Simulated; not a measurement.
# GaAsH₂+ (doublet): trial inputs and their diagnosis

2 inputs are run for GaAsH₂+ (doublet) as typed; the log has to tell whether the result can be used and what must change.

Program: an electronic-structure code, Gaussian basis. Level of theory: the settings change from run to run. These are calculated values, not measurements.

22 further runs of the same task are left out: 6 for a known fault of the program, 8 that didn't finish, 8 set aside as unsound or not needed.

**1. The system**

The geometry is a PBE0/def2-TZVP stationary point (not a proven minimum) of the parent state, kept for this charge and spin. No spin-orbit coupling is included. The filled d shell of Ga, As may be among the frozen orbitals whatever the setting's name suggests; the logs give the count.

4 atoms, charge 1, spin multiplicity 2.

Atoms are counted from 1 here; the program's logs count them from 0.

Bond lengths: Ga1–As2 2.555 Å, As2–H3 1.532 Å, As2–H4 1.532 Å. Angles: Ga1–As2–H3 83.4°, Ga1–As2–H4 83.4°, H3–As2–H4 90.9°.

As a file:

```tsv
atom	x (Å)	y (Å)	z (Å)
Ga1	-0.01337	0.00000	1.33809
As2	0.03999	0.00000	-1.21667
H3	-1.02355	-1.09145	-1.06193
H4	-1.02355	1.09146	-1.06193
```

**2. Input 1**

Input file in.yaml:

```yaml
crystal:
  periodic: [false, false, false]
  atoms:
    - {symbol: Ga, position_ang: [-0.013373, 0.000000, 1.338088]}
    - {symbol: As, position_ang: [0.039986, 0.000000, -1.216669]}
    - {symbol: H, position_ang: [-1.023554, -1.091450, -1.061932]}
    - {symbol: H, position_ang: [-1.023546, 1.091458, -1.061932]}
basis:
  gaussian: {orbitals: 6-31G}
total_charge: 1
magnetization: {spin_polarized: false, initial_magnetization: 1}
correlation: {active_space: {window: {electrons: 5, orbitals: 3}, states: [{multiplicity: 2, weights: [1, 1, 1, 0.5]}]}}
accuracy: high
output: {forces: true}
```

Started as:

```sh
> dft run in.yaml --threads 1 --pin off --events-out ev --progress --plain --max-ram 2393MiB
```

The log of the run:

```text
Functional definition: HF
  name "HF"
  cite "Fock, Z. Phys. 61, 126 (1930) doi:10.1007/BF01340294"
  parent pbe
  exchange = exact_x
  correlation = 0
1024 factors; integrals over basis functions are off by at most 6.0e-9 eV
mean field evaluation 1: about -113134.4389 eV, gradient 1.4e1 eV
mean field evaluation 2: about -113134.4948 eV, gradient 1.4e1 eV
mean field evaluation 4: about -113135.7569 eV, gradient 1.4e0 eV
mean field evaluation 8: about -113135.7694 eV, gradient 1.3e-1 eV
mean field evaluation 16: about -113135.7701 eV, gradient 1.7e-8 eV
mean field evaluation 32: about -113132.7163 eV, gradient 2.6e-8 eV
mean field evaluation 64: about -113135.5066 eV, gradient 2.2e0 eV
mean field -113135.77011596 eV, -4157.6628655822 hartree, gradient 1.7e-8 eV, S^2 0.750000; 6 other end points of the search recorded, 0 dependent functions left out
reference -113135.77011596 eV, -4157.6628655822 hartree; 33, 32 occupied and 29, 30 virtual orbitals, 1024 factors
Error: 4 states are sought, and the space of determinants holds 3 states of this symmetry and spin
```

It took 4 s on 1 thread of Arm Neoverse V2, shared host.

**Diagnosis.** The run stopped with an error. It says: «4 states are sought, and the space of determinants holds 3 states of this symmetry and spin». Cure: ask for fewer states or enlarge the space.

**3. Input 2**

Input file in.yaml:

```yaml
crystal:
  periodic: [false, false, false]
  atoms:
    - {symbol: Ga, position_ang: [-0.013373, 0.000000, 1.338088]}
    - {symbol: As, position_ang: [0.039986, 0.000000, -1.216669]}
    - {symbol: H, position_ang: [-1.023554, -1.091450, -1.061932]}
    - {symbol: H, position_ang: [-1.023546, 1.091458, -1.061932]}
basis:
  gaussian: {orbitals: cc-pVDZ}
total_charge: 1
magnetization: {spin_polarized: false, initial_magnetization: 1}
correlation: {method: ccsd_t, frozen_orbitals: {Ga: 9}}
accuracy: high
```

Same command.

The log of the run:

```text
Functional definition: HF
  name "HF"
  cite "Fock, Z. Phys. 61, 126 (1930) doi:10.1007/BF01340294"
  parent pbe
  exchange = exact_x
  correlation = 0
Error: "frozen_orbitals" has no count for As
```

Run time: 0.03 s. Hardware: 1 thread of Arm Neoverse V2, shared host.

Diagnosis: The run was refused. The frozen-orbital counts are incomplete or too large. Cure: leave frozen_orbitals out, or give each element a count that its core has.

**4. How the runs ended**

```tsv
input	level	ended	cause	time
1	CASSCF(5,3)/6-31G	stopped by an error	4 states are sought, and the space of determinants holds 3 states of this symmetry and spin	4 s
2	CCSD(T) on ROHF/cc-pVDZ	refused	the frozen-orbital counts are incomplete or too large	0.03 s
```

1 stopped by an error, 1 refused.
